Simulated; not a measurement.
# AlAsH (quartet): PBE, BLYP, r2SCAN, B97M-V, PBE0, B3LYP over vertical spin and charge gaps, def2-QZVPP

Aim: run AlAsH (quartet) with these functionals over vertical spin and charge gaps, and hold them against the top wave-function level at the same points.

Program: an electronic-structure code, Gaussian basis. Level of theory: def2-QZVPP, all electrons in the functionals. These are calculated values, not measurements.

To be run: PBE, BLYP, r2SCAN, B97M-V, PBE0, B3LYP, at charge 0, quartet; charge 0, doublet; charge 0, sextet; charge 1, triplet; charge 1, quintet.

10 further runs of the same task are left out: 10 set aside as unsound or not needed. Runs told in other sessions of the task aren't counted.

## Step 1: The system

The geometry is a PBE0/def2-TZVP stationary point (not a proven minimum). No spin-orbit coupling is included. The filled d shell of As may be among the frozen orbitals whatever the setting's name suggests.

3 atoms, charge 0, spin multiplicity 4.

Atoms are counted from 1 here; the program's logs count them from 0.

Bond lengths: Al1–As2 2.506 Å, As2–H3 1.536 Å. Angles: Al1–As2–H3 97.9°.

No dispersion term is added; B97M-V holds VV10 nonlocal correlation. B3LYP takes the VWN-RPA correlation.

The geometry shown and the zero of energy belong to the point charge 0, quartet. The yardstick, RCCSD(T), and other wave-function levels (R restricted, U unrestricted, valence and pair active spaces) come from earlier runs.

## Step 2: PBE, charge 0, quartet

Input file in.yaml:

```yaml
crystal:
  periodic: [false, false, false]
  atoms:
    - {symbol: Al, position_ang: [0.000000, 0.029431, 1.850804]}
    - {symbol: As, position_ang: [0.000000, -0.030581, -0.654394]}
    - {symbol: H, position_ang: [0.000000, 1.485283, -0.902155]}
basis:
  gaussian: {orbitals: "def2-QZVPP.json"}
magnetization: {spin_polarized: true, initial_magnetization: 3}
hamiltonian: {xc: {name: PBE}}
output: {orbitals: {seedname: orbitals}}
```

The run is started by

```
$ dft run in.yaml --threads 1 --pin off --events-out ev --progress --plain --max-ram 2393MiB
```

The program printed, shortened:

```text
Functional definition: PBE
  name "PBE"
  cite "Perdew, Burke & Ernzerhof, Phys. Rev. Lett. 77, 3865 (1996) doi:10.1103/PhysRevLett.77.3865"
  parent pbe
[...]
899 factors; their error is unknown
[...]
mean field -67440.56378697 eV, -2478.3950063153 hartree, gradient 1.4e-5 eV, S^2 3.754796; 4 other end points of the search recorded, 0 dependent functions left out
reference -67440.56382980 eV, -2478.3950078893 hartree; 25, 22 occupied and 164, 167 virtual orbitals, 899 factors
Total energy: -67440.56382980 eV, -2478.3950078893 hartree
```

Wall time 17 s (1 thread of Arm Neoverse V1, shared host); peak memory 0.38 GiB.

From the report: ⟨S²⟩ of the determinant 3.755 (pure quartet: 3.75).

## Step 3: PBE, charge 0, doublet

in.yaml, as its differences from that of step 2:

```diff
@@ -8,3 +8,3 @@
   gaussian: {orbitals: "def2-QZVPP.json"}
-magnetization: {spin_polarized: true, initial_magnetization: 3}
+magnetization: {spin_polarized: true, initial_magnetization: 1}
 hamiltonian: {xc: {name: PBE}}
```

The command is unchanged.

The program printed, shortened:

```text
Functional definition: PBE
  name "PBE"
  cite "Perdew, Burke & Ernzerhof, Phys. Rev. Lett. 77, 3865 (1996) doi:10.1103/PhysRevLett.77.3865"
  parent pbe
[...]
899 factors; their error is unknown
[...]
mean field -67442.10387809 eV, -2478.4516036199 hartree, gradient 7.9e-6 eV, S^2 0.768752; 16 other end points of the search recorded, 0 dependent functions left out
reference -67442.10391462 eV, -2478.4516049622 hartree; 24, 23 occupied and 165, 166 virtual orbitals, 899 factors
Total energy: -67442.10391462 eV, -2478.4516049622 hartree
```

Run time: 57 s. Hardware: 1 thread of Arm Neoverse V1, shared host; peak memory 0.47 GiB.

From the report: ⟨S²⟩ of the determinant 0.769 (pure doublet: 0.75).

From charge 0, quartet: -148.6 kJ/mol.

## Step 4: PBE, charge 0, sextet

in.yaml, as its differences from that of step 3:

```diff
@@ -8,3 +8,3 @@
   gaussian: {orbitals: "def2-QZVPP.json"}
-magnetization: {spin_polarized: true, initial_magnetization: 1}
+magnetization: {spin_polarized: true, initial_magnetization: 5}
 hamiltonian: {xc: {name: PBE}}
```

The command is unchanged.

The program printed, shortened:

```text
Functional definition: PBE
  name "PBE"
  cite "Perdew, Burke & Ernzerhof, Phys. Rev. Lett. 77, 3865 (1996) doi:10.1103/PhysRevLett.77.3865"
  parent pbe
[...]
899 factors; their error is unknown
[...]
mean field -67436.35054417 eV, -2478.2401724981 hartree, gradient 2.7e-5 eV, S^2 8.752875; 4 other end points of the search recorded, 0 dependent functions left out
reference -67436.35058811 eV, -2478.2401741128 hartree; 26, 21 occupied and 163, 168 virtual orbitals, 899 factors
Total energy: -67436.35058811 eV, -2478.2401741128 hartree
```

It took 18 s on 1 thread of Arm Neoverse V1, shared host; peak memory 0.41 GiB.

From the report: ⟨S²⟩ of the determinant 8.753 (pure sextet: 8.75).

From charge 0, quartet: +406.5 kJ/mol.

## Step 5: PBE, charge 1, triplet

in.yaml, as its differences from that of step 4:

```diff
@@ -8,3 +8,4 @@
   gaussian: {orbitals: "def2-QZVPP.json"}
-magnetization: {spin_polarized: true, initial_magnetization: 5}
+total_charge: 1
+magnetization: {spin_polarized: true, initial_magnetization: 2}
 hamiltonian: {xc: {name: PBE}}
```

Launched as before.

The program printed, shortened:

```text
Functional definition: PBE
  name "PBE"
  cite "Perdew, Burke & Ernzerhof, Phys. Rev. Lett. 77, 3865 (1996) doi:10.1103/PhysRevLett.77.3865"
  parent pbe
[...]
899 factors; their error is unknown
[...]
mean field -67434.69059254 eV, -2478.1791704010 hartree, gradient 5.3e-5 eV, S^2 2.007943; 0 other end points of the search recorded, 0 dependent functions left out
reference -67434.69063479 eV, -2478.1791719536 hartree; 24, 22 occupied and 165, 167 virtual orbitals, 899 factors
Total energy: -67434.69063479 eV, -2478.1791719536 hartree
```

It took 8.5 s on 1 thread of Arm Neoverse V1, shared host; peak memory 0.36 GiB.

From the report: ⟨S²⟩ of the determinant 2.008 (pure triplet: 2.00).

From charge 0, quartet: +566.7 kJ/mol.

## Step 6: PBE, charge 1, quintet

in.yaml, as its differences from that of step 5:

```diff
@@ -9,3 +9,3 @@
 total_charge: 1
-magnetization: {spin_polarized: true, initial_magnetization: 2}
+magnetization: {spin_polarized: true, initial_magnetization: 4}
 hamiltonian: {xc: {name: PBE}}
```

Launched as before.

The program printed, shortened:

```text
Functional definition: PBE
  name "PBE"
  cite "Perdew, Burke & Ernzerhof, Phys. Rev. Lett. 77, 3865 (1996) doi:10.1103/PhysRevLett.77.3865"
  parent pbe
[...]
899 factors; their error is unknown
[...]
mean field -67430.57026847 eV, -2478.0277512842 hartree, gradient 1.2e-5 eV, S^2 6.002048; 5 other end points of the search recorded, 0 dependent functions left out
reference -67430.57031911 eV, -2478.0277531450 hartree; 25, 21 occupied and 164, 168 virtual orbitals, 899 factors
Total energy: -67430.57031911 eV, -2478.0277531450 hartree
```

Wall time 18 s (1 thread of Arm Neoverse V1, shared host); peak memory 0.41 GiB.

From the report: ⟨S²⟩ of the determinant 6.002 (pure quintet: 6.00).

From charge 0, quartet: +964.2 kJ/mol.

## Step 7: BLYP, charge 0, quartet

in.yaml, as its differences from that of step 6:

```diff
@@ -8,5 +8,3 @@
   gaussian: {orbitals: "def2-QZVPP.json"}
-total_charge: 1
-magnetization: {spin_polarized: true, initial_magnetization: 4}
-hamiltonian: {xc: {name: PBE}}
-output: {orbitals: {seedname: orbitals}}
+magnetization: {spin_polarized: true, initial_magnetization: 3}
+hamiltonian: {xc: {name: BLYP}}
```

Launched as before.

The program printed, shortened:

```text
Functional definition: BLYP
  name "BLYP"
  cite "Becke, Phys. Rev. A 38, 3098 (1988) doi:10.1103/PhysRevA.38.3098"
  cite "Lee, Yang & Parr, Phys. Rev. B 37, 785 (1988) doi:10.1103/PhysRevB.37.785"
[...]
899 factors; their error is unknown
[...]
mean field -67454.86400559 eV, -2478.9205296564 hartree, gradient 1.4e-5 eV, S^2 3.753656; 4 other end points of the search recorded, 0 dependent functions left out
reference -67454.86427856 eV, -2478.9205396879 hartree; 25, 22 occupied and 164, 167 virtual orbitals, 899 factors
Total energy: -67454.86427856 eV, -2478.9205396879 hartree
```

It took 17 s on 1 thread of Arm Neoverse V1, shared host; peak memory 0.38 GiB.

From the report: ⟨S²⟩ of the determinant 3.754 (pure quartet: 3.75).

## Step 8: BLYP, charge 0, doublet

in.yaml, as its differences from that of step 7:

```diff
@@ -8,3 +8,3 @@
   gaussian: {orbitals: "def2-QZVPP.json"}
-magnetization: {spin_polarized: true, initial_magnetization: 3}
+magnetization: {spin_polarized: true, initial_magnetization: 1}
 hamiltonian: {xc: {name: BLYP}}
```

The command is unchanged.

The program printed, shortened:

```text
Functional definition: BLYP
  name "BLYP"
  cite "Becke, Phys. Rev. A 38, 3098 (1988) doi:10.1103/PhysRevA.38.3098"
  cite "Lee, Yang & Parr, Phys. Rev. B 37, 785 (1988) doi:10.1103/PhysRevB.37.785"
[...]
899 factors; their error is unknown
[...]
mean field -67456.58004371 eV, -2478.9835928942 hartree, gradient 9.0e-6 eV, S^2 0.760554; 16 other end points of the search recorded, 0 dependent functions left out
reference -67456.58031281 eV, -2478.9836027834 hartree; 24, 23 occupied and 165, 166 virtual orbitals, 899 factors
Total energy: -67456.58031281 eV, -2478.9836027834 hartree
```

Wall time 58 s (1 thread of Arm Neoverse V1, shared host); peak memory 0.47 GiB.

From the report: ⟨S²⟩ of the determinant 0.761 (pure doublet: 0.75).

From charge 0, quartet: -165.6 kJ/mol.

## Step 9: BLYP, charge 0, sextet

in.yaml, as its differences from that of step 8:

```diff
@@ -8,3 +8,3 @@
   gaussian: {orbitals: "def2-QZVPP.json"}
-magnetization: {spin_polarized: true, initial_magnetization: 1}
+magnetization: {spin_polarized: true, initial_magnetization: 5}
 hamiltonian: {xc: {name: BLYP}}
```

Launched as before.

The program printed, shortened:

```text
Functional definition: BLYP
  name "BLYP"
  cite "Becke, Phys. Rev. A 38, 3098 (1988) doi:10.1103/PhysRevA.38.3098"
  cite "Lee, Yang & Parr, Phys. Rev. B 37, 785 (1988) doi:10.1103/PhysRevB.37.785"
[...]
899 factors; their error is unknown
[...]
mean field -67450.32146597 eV, -2478.7535944043 hartree, gradient 3.6e-5 eV, S^2 8.751838; 4 other end points of the search recorded, 0 dependent functions left out
reference -67450.32173989 eV, -2478.7536044707 hartree; 26, 21 occupied and 163, 168 virtual orbitals, 899 factors
Total energy: -67450.32173989 eV, -2478.7536044707 hartree
```

Run time: 18 s. Hardware: 1 thread of Arm Neoverse V1, shared host; peak memory 0.43 GiB.

From the report: ⟨S²⟩ of the determinant 8.752 (pure sextet: 8.75).

From charge 0, quartet: +438.3 kJ/mol.

## Step 10: BLYP, charge 1, triplet

in.yaml, as its differences from that of step 9:

```diff
@@ -8,3 +8,4 @@
   gaussian: {orbitals: "def2-QZVPP.json"}
-magnetization: {spin_polarized: true, initial_magnetization: 5}
+total_charge: 1
+magnetization: {spin_polarized: true, initial_magnetization: 2}
 hamiltonian: {xc: {name: BLYP}}
```

Same command.

The program printed, shortened:

```text
Functional definition: BLYP
  name "BLYP"
  cite "Becke, Phys. Rev. A 38, 3098 (1988) doi:10.1103/PhysRevA.38.3098"
  cite "Lee, Yang & Parr, Phys. Rev. B 37, 785 (1988) doi:10.1103/PhysRevB.37.785"
[...]
899 factors; their error is unknown
[...]
mean field -67449.26651781 eV, -2478.7148257748 hartree, gradient 3.1e-5 eV, S^2 2.005434; 0 other end points of the search recorded, 0 dependent functions left out
reference -67449.26680146 eV, -2478.7148361986 hartree; 24, 22 occupied and 165, 167 virtual orbitals, 899 factors
Total energy: -67449.26680146 eV, -2478.7148361986 hartree
```

It took 7.5 s on 1 thread of Arm Neoverse V1, shared host.

From the report: ⟨S²⟩ of the determinant 2.005 (pure triplet: 2.00).

From charge 0, quartet: +540.1 kJ/mol.

## Step 11: BLYP, charge 1, quintet

in.yaml, as its differences from that of step 10:

```diff
@@ -9,3 +9,3 @@
 total_charge: 1
-magnetization: {spin_polarized: true, initial_magnetization: 2}
+magnetization: {spin_polarized: true, initial_magnetization: 4}
 hamiltonian: {xc: {name: BLYP}}
```

Same command.

The program printed, shortened:

```text
Functional definition: BLYP
  name "BLYP"
  cite "Becke, Phys. Rev. A 38, 3098 (1988) doi:10.1103/PhysRevA.38.3098"
  cite "Lee, Yang & Parr, Phys. Rev. B 37, 785 (1988) doi:10.1103/PhysRevB.37.785"
[...]
899 factors; their error is unknown
[...]
mean field -67444.86570310 eV, -2478.5530988171 hartree, gradient 1.4e-5 eV, S^2 6.001492; 5 other end points of the search recorded, 0 dependent functions left out
reference -67444.86599693 eV, -2478.5531096151 hartree; 25, 21 occupied and 164, 168 virtual orbitals, 899 factors
Total energy: -67444.86599693 eV, -2478.5531096151 hartree
```

Run time: 19 s. Hardware: 1 thread of Arm Neoverse V1, shared host; peak memory 0.41 GiB.

From the report: ⟨S²⟩ of the determinant 6.001 (pure quintet: 6.00).

From charge 0, quartet: +964.7 kJ/mol.

## Step 12: r2SCAN, charge 0, quartet

in.yaml, as its differences from that of step 11:

```diff
@@ -8,4 +8,3 @@
   gaussian: {orbitals: "def2-QZVPP.json"}
-total_charge: 1
-magnetization: {spin_polarized: true, initial_magnetization: 4}
-hamiltonian: {xc: {name: BLYP}}
+magnetization: {spin_polarized: true, initial_magnetization: 3}
+hamiltonian: {xc: {name: r2SCAN}}
```

Launched as before.

The program printed, shortened:

```text
Functional definition: r2SCAN
  name "r2SCAN"
  cite "Furness, Kaplan, Ning, Perdew & Sun, J. Phys. Chem. Lett. 11, 8208 (2020) doi:10.1021/acs.jpclett.0c02405"
  cite "Furness, Kaplan, Ning, Perdew & Sun, J. Phys. Chem. Lett. 11, 9248 (2020) doi:10.1021/acs.jpclett.0c03077"
  parent r2scan
[...]
899 factors; their error is unknown
[...]
mean field -67452.32486785 eV, -2478.8272180654 hartree, gradient 1.0e-5 eV, S^2 3.761620; 4 other end points of the search recorded, 0 dependent functions left out
reference -67452.32488935 eV, -2478.8272188556 hartree; 25, 22 occupied and 164, 167 virtual orbitals, 899 factors
Total energy: -67452.32488935 eV, -2478.8272188556 hartree
```

Wall time 40 s (1 thread of Arm Neoverse V1, shared host); peak memory 0.42 GiB.

From the report: ⟨S²⟩ of the determinant 3.762 (pure quartet: 3.75).

## Step 13: r2SCAN, charge 0, doublet

in.yaml, as its differences from that of step 12:

```diff
@@ -8,3 +8,3 @@
   gaussian: {orbitals: "def2-QZVPP.json"}
-magnetization: {spin_polarized: true, initial_magnetization: 3}
+magnetization: {spin_polarized: true, initial_magnetization: 1}
 hamiltonian: {xc: {name: r2SCAN}}
```

The command is unchanged.

The program printed, shortened:

```text
Functional definition: r2SCAN
  name "r2SCAN"
  cite "Furness, Kaplan, Ning, Perdew & Sun, J. Phys. Chem. Lett. 11, 8208 (2020) doi:10.1021/acs.jpclett.0c02405"
  cite "Furness, Kaplan, Ning, Perdew & Sun, J. Phys. Chem. Lett. 11, 9248 (2020) doi:10.1021/acs.jpclett.0c03077"
  parent r2scan
[...]
899 factors; their error is unknown
[...]
mean field -67453.72935725 eV, -2478.8788320992 hartree, gradient 5.4e-6 eV, S^2 0.805874; 13 other end points of the search recorded, 0 dependent functions left out
reference -67453.72937503 eV, -2478.8788327524 hartree; 24, 23 occupied and 165, 166 virtual orbitals, 899 factors
Total energy: -67453.72937503 eV, -2478.8788327524 hartree
```

It took 2.1 min on 1 thread of Arm Neoverse V1, shared host; peak memory 0.47 GiB.

From the report: ⟨S²⟩ of the determinant 0.806 (pure doublet: 0.75).

From charge 0, quartet: -135.5 kJ/mol.

## Step 14: r2SCAN, charge 0, sextet

in.yaml, as its differences from that of step 13:

```diff
@@ -8,3 +8,3 @@
   gaussian: {orbitals: "def2-QZVPP.json"}
-magnetization: {spin_polarized: true, initial_magnetization: 1}
+magnetization: {spin_polarized: true, initial_magnetization: 5}
 hamiltonian: {xc: {name: r2SCAN}}
```

Same command.

The program printed, shortened:

```text
Functional definition: r2SCAN
  name "r2SCAN"
  cite "Furness, Kaplan, Ning, Perdew & Sun, J. Phys. Chem. Lett. 11, 8208 (2020) doi:10.1021/acs.jpclett.0c02405"
  cite "Furness, Kaplan, Ning, Perdew & Sun, J. Phys. Chem. Lett. 11, 9248 (2020) doi:10.1021/acs.jpclett.0c03077"
  parent r2scan
[...]
899 factors; their error is unknown
[...]
mean field -67448.43244115 eV, -2478.6841740227 hartree, gradient 1.8e-5 eV, S^2 8.756648; 0 other end points of the search recorded, 0 dependent functions left out
reference -67448.43246299 eV, -2478.6841748253 hartree; 26, 21 occupied and 163, 168 virtual orbitals, 899 factors
Total energy: -67448.43246299 eV, -2478.6841748253 hartree
```

Run time: 17 s. Hardware: 1 thread of Arm Neoverse V1, shared host; peak memory 0.27 GiB.

From the report: ⟨S²⟩ of the determinant 8.757 (pure sextet: 8.75).

From charge 0, quartet: +375.6 kJ/mol.

## Step 15: r2SCAN, charge 1, triplet

in.yaml, as its differences from that of step 14:

```diff
@@ -8,3 +8,4 @@
   gaussian: {orbitals: "def2-QZVPP.json"}
-magnetization: {spin_polarized: true, initial_magnetization: 5}
+total_charge: 1
+magnetization: {spin_polarized: true, initial_magnetization: 2}
 hamiltonian: {xc: {name: r2SCAN}}
```

The command is unchanged.

The program printed, shortened:

```text
Functional definition: r2SCAN
  name "r2SCAN"
  cite "Furness, Kaplan, Ning, Perdew & Sun, J. Phys. Chem. Lett. 11, 8208 (2020) doi:10.1021/acs.jpclett.0c02405"
  cite "Furness, Kaplan, Ning, Perdew & Sun, J. Phys. Chem. Lett. 11, 9248 (2020) doi:10.1021/acs.jpclett.0c03077"
  parent r2scan
[...]
899 factors; their error is unknown
[...]
mean field -67446.33304655 eV, -2478.6070226943 hartree, gradient 5.3e-5 eV, S^2 2.020739; 0 other end points of the search recorded, 0 dependent functions left out
reference -67446.33306302 eV, -2478.6070232995 hartree; 24, 22 occupied and 165, 167 virtual orbitals, 899 factors
Total energy: -67446.33306302 eV, -2478.6070232995 hartree
```

Run time: 17 s. Hardware: 1 thread of Arm Neoverse V1, shared host; peak memory 0.4 GiB.

From the report: ⟨S²⟩ of the determinant 2.021 (pure triplet: 2.00).

From charge 0, quartet: +578.1 kJ/mol.

## Step 16: r2SCAN, charge 1, quintet

in.yaml, as its differences from that of step 15:

```diff
@@ -9,3 +9,3 @@
 total_charge: 1
-magnetization: {spin_polarized: true, initial_magnetization: 2}
+magnetization: {spin_polarized: true, initial_magnetization: 4}
 hamiltonian: {xc: {name: r2SCAN}}
```

Launched as before.

The program printed, shortened:

```text
Functional definition: r2SCAN
  name "r2SCAN"
  cite "Furness, Kaplan, Ning, Perdew & Sun, J. Phys. Chem. Lett. 11, 8208 (2020) doi:10.1021/acs.jpclett.0c02405"
  cite "Furness, Kaplan, Ning, Perdew & Sun, J. Phys. Chem. Lett. 11, 9248 (2020) doi:10.1021/acs.jpclett.0c03077"
  parent r2scan
[...]
899 factors; their error is unknown
[...]
mean field -67442.51258078 eV, -2478.4666231668 hartree, gradient 3.3e-6 eV, S^2 6.004836; 4 other end points of the search recorded, 0 dependent functions left out
reference -67442.51260118 eV, -2478.4666239166 hartree; 25, 21 occupied and 164, 168 virtual orbitals, 899 factors
Total energy: -67442.51260118 eV, -2478.4666239166 hartree
```

It took 36 s on 1 thread of Arm Neoverse V1, shared host; peak memory 0.43 GiB.

From the report: ⟨S²⟩ of the determinant 6.005 (pure quintet: 6.00).

From charge 0, quartet: +946.7 kJ/mol.

## Step 17: B97M-V, charge 0, quartet

in.yaml, as its differences from that of step 16:

```diff
@@ -8,4 +8,3 @@
   gaussian: {orbitals: "def2-QZVPP.json"}
-total_charge: 1
-magnetization: {spin_polarized: true, initial_magnetization: 4}
-hamiltonian: {xc: {name: r2SCAN}}
+magnetization: {spin_polarized: true, initial_magnetization: 3}
+hamiltonian: {xc: {name: B97M-V}}
```

Launched as before.

The program printed, shortened:

```text
Functional definition: B97M-V
  name "B97M-V"
  cite "Mardirossian & Head-Gordon, J. Chem. Phys. 142, 074111 (2015) doi:10.1063/1.4907719"
  cite "Becke, J. Chem. Phys. 107, 8554 (1997) doi:10.1063/1.475007"
  cite "Vydrov & Van Voorhis, J. Chem. Phys. 133, 244103 (2010) doi:10.1063/1.3521275"
  # Of w^i u^j: cxij and so on, Table III.
[...]
  gx(w, u) = cx00 + cx01*u + cx02*u^2 + (cx10 + cx11*u)*w
[...]
  gos(w, u) = cos00 + cos01*u + cos03*u^3 + cos10*w + cos32*w^3*u^2
[...]
      + integral(e_c_pw_mod_opposite_spin*gos(b97_w_opposite, b97_u_opposite)) + vv10(b, c)
899 factors; their error is unknown
[...]
mean field -67440.22106657 eV, -2478.3824115728 hartree, gradient 8.3e-6 eV, S^2 3.756830; 4 other end points of the search recorded, 0 dependent functions left out
reference -67440.22112754 eV, -2478.3824138134 hartree; 25, 22 occupied and 164, 167 virtual orbitals, 899 factors
Total energy: -67440.22112754 eV, -2478.3824138134 hartree
```

It took 62 s on 1 thread of Arm Neoverse V1, shared host; peak memory 0.5 GiB.

From the report: ⟨S²⟩ of the determinant 3.757 (pure quartet: 3.75).

## Step 18: B97M-V, charge 0, doublet

in.yaml, as its differences from that of step 17:

```diff
@@ -8,3 +8,3 @@
   gaussian: {orbitals: "def2-QZVPP.json"}
-magnetization: {spin_polarized: true, initial_magnetization: 3}
+magnetization: {spin_polarized: true, initial_magnetization: 1}
 hamiltonian: {xc: {name: B97M-V}}
```

Same command.

The program printed, shortened:

```text
Functional definition: B97M-V
  name "B97M-V"
  cite "Mardirossian & Head-Gordon, J. Chem. Phys. 142, 074111 (2015) doi:10.1063/1.4907719"
  cite "Becke, J. Chem. Phys. 107, 8554 (1997) doi:10.1063/1.475007"
  cite "Vydrov & Van Voorhis, J. Chem. Phys. 133, 244103 (2010) doi:10.1063/1.3521275"
  # Of w^i u^j: cxij and so on, Table III.
[...]
  gx(w, u) = cx00 + cx01*u + cx02*u^2 + (cx10 + cx11*u)*w
[...]
  gos(w, u) = cos00 + cos01*u + cos03*u^3 + cos10*w + cos32*w^3*u^2
[...]
      + integral(e_c_pw_mod_opposite_spin*gos(b97_w_opposite, b97_u_opposite)) + vv10(b, c)
899 factors; their error is unknown
[...]
mean field -67441.85631123 eV, -2478.4425057055 hartree, gradient 6.0e-6 eV, S^2 0.756513; 13 other end points of the search recorded, 0 dependent functions left out
reference -67441.85636342 eV, -2478.4425076236 hartree; 24, 23 occupied and 165, 166 virtual orbitals, 899 factors
Total energy: -67441.85636342 eV, -2478.4425076236 hartree
```

Wall time 3.6 min (1 thread of Arm Neoverse V1, shared host); peak memory 0.59 GiB.

From the report: ⟨S²⟩ of the determinant 0.757 (pure doublet: 0.75).

From charge 0, quartet: -157.8 kJ/mol.

(Continued in part 2 of 2.)
